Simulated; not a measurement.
Program: an electronic-structure code.

Input:

```yaml
accuracy: low
crystal:
  lattice:
    - [5.950601, 0.0, 0.0]
    - [-2.9753, 5.153371, 0.0]
    - [0.0, 0.0, 7.636598]
  atoms:
    - { symbol: K, position: [0.34517549, 0.75419041, 0.75482576] }
    - { symbol: K, position: [0.7053918, 0.28757799, 0.24900822] }
    - { symbol: K, position: [0.011856, 0.07859328, -0.04648351] }
    - { symbol: Sc, position: [-0.01590485, -0.02012942, 0.50859454] }
    - { symbol: V, position: [0.34676417, 0.63191125, 0.29178598], spin: 1.5 }
    - { symbol: V, position: [0.64664293, 0.3417241, 0.7194718], spin: 1.5 }
    - { symbol: O, position: [0.34209191, 0.63965886, 0.07661894] }
    - { symbol: O, position: [0.6365609, 0.28473023, 0.93456642] }
    - { symbol: O, position: [0.1878716, 0.78364372, 0.39311922] }
    - { symbol: O, position: [0.81505657, 0.2075489, 0.62130418] }
    - { symbol: O, position: [0.16363385, 0.30753614, 0.32433135] }
    - { symbol: O, position: [0.78534577, 0.68870269, 0.68509662] }
    - { symbol: O, position: [0.66814242, 0.77450092, 0.3556744] }
    - { symbol: O, position: [0.31443058, 0.16004731, 0.65352045] }
magnetization:
  spin_polarized: true
basis:
  ecutwfc: 420.0
kpoints:
  mp_grid: { grid: [2, 2, 1] }
hamiltonian:
  xc: pbesol
scf:
  occupations: { method: fermi_dirac, width: 0.05 }
  lower_state_search: "off"
  max_iter: 83
md:
  timestep: 1
  n_steps: 25
  ensemble: nvt_langevin
  temperature: 30000.0
  initial_velocities: maxwell_boltzmann
  seed: 27677
  friction: 0.01
```

Launched with:

```bash
$ dft run input.yaml --threads 1 --pin off --max-ram 3072MiB --backend cpu --events-out ev --progress --plain --runs-dir out
```

Question: What happens when this is run, and what is wrong with the input?

Answer: The starting temperature is far beyond what bonds survive. The program accepted the input, but its numbers aren't properties of this system. The run was cut off at its time limit.

```
WARN: the starting moments were not kept: the SCF closed with an absolute magnetisation of 1.4e-5 μB, where they sum to 3 μB in size (2 sites). That is at most 0.1 of that sum. Measured as dr2_m measures the in/out step, that magnetisation stands 2.3e-11 eV from none, at or under the dr2_threshold …
md step     0: t =     0.00 fs  T = 27857.1 K  F+E_penalty+E_count = -16931.52951532 eV  E_kin = 50.411400 eV  (20 SCF iters)
md step     1: t =     1.00 fs  T = 26388.2 K  F+E_penalty+E_count = -16931.23216898 eV  E_kin = 47.753101 eV  (13 SCF iters)
md step     2: t =     2.00 fs  T = 24395.4 K  F+E_penalty+E_count = -16930.38546100 eV  E_kin = 44.146863 eV  (15 SCF iters)
md step     3: t =     3.00 fs  T = 22730.7 K  F+E_penalty+E_count = -16929.15893687 eV  E_kin = 41.134367 eV  (15 SCF iters)
md step     4: t =     4.00 fs  T = 21762.0 K  F+E_penalty+E_count = -16927.71510650 eV  E_kin = 39.381406 eV  (15 SCF iters)
md step     5: t =     5.00 fs  T = 21597.2 K  F+E_penalty+E_count = -16926.12316997 eV  E_kin = 39.083097 eV  (15 SCF iters)
md step     6: t =     6.00 fs  T = 21301.5 K  F+E_penalty+E_count = -16924.35999480 eV  E_kin = 38.548133 eV  (15 SCF iters)
md step     7: t =     7.00 fs  T = 20491.2 K  F+E_penalty+E_count = -16922.56579134 eV  E_kin = 37.081693 eV  (14 SCF iters)
md step     8: t =     8.00 fs  T = 20842.9 K  F+E_penalty+E_count = -16920.81140920 eV  E_kin = 37.718091 eV  (15 SCF iters)
md step     9: t =     9.00 fs  T = 20636.2 K  F+E_penalty+E_count = -16919.14205580 eV  E_kin = 37.344127 eV  (16 SCF iters)
md step    10: t =    10.00 fs  T = 20437.3 K  F+E_penalty+E_count = -16917.54012867 eV  E_kin = 36.984107 eV  (30 SCF iters)
md step    11: t =    11.00 fs  T = 19717.7 K  F+E_penalty+E_count = -16915.94921787 eV  E_kin = 35.681968 eV  (30 SCF iters)
md step    12: t =    12.00 fs  T = 16902.5 K  F+E_penalty+E_count = -16914.68103970 eV  E_kin = 30.587441 eV  (28 SCF iters)
md step    13: t =    13.00 fs  T = 17197.5 K  F+E_penalty+E_count = -16913.93876423 eV  E_kin = 31.121342 eV  (31 SCF iters)
Error: SIGTERM received: cancelled by the caller after 26 completed SCF iterations
```

The PBEsol dynamics run behind this (14 atoms in its input) was stopped at its time limit after 4 min of wall time on one thread of Arm Neoverse V1, with a peak memory of 0.61 GiB. The host was shared with other jobs. The program was a development build.
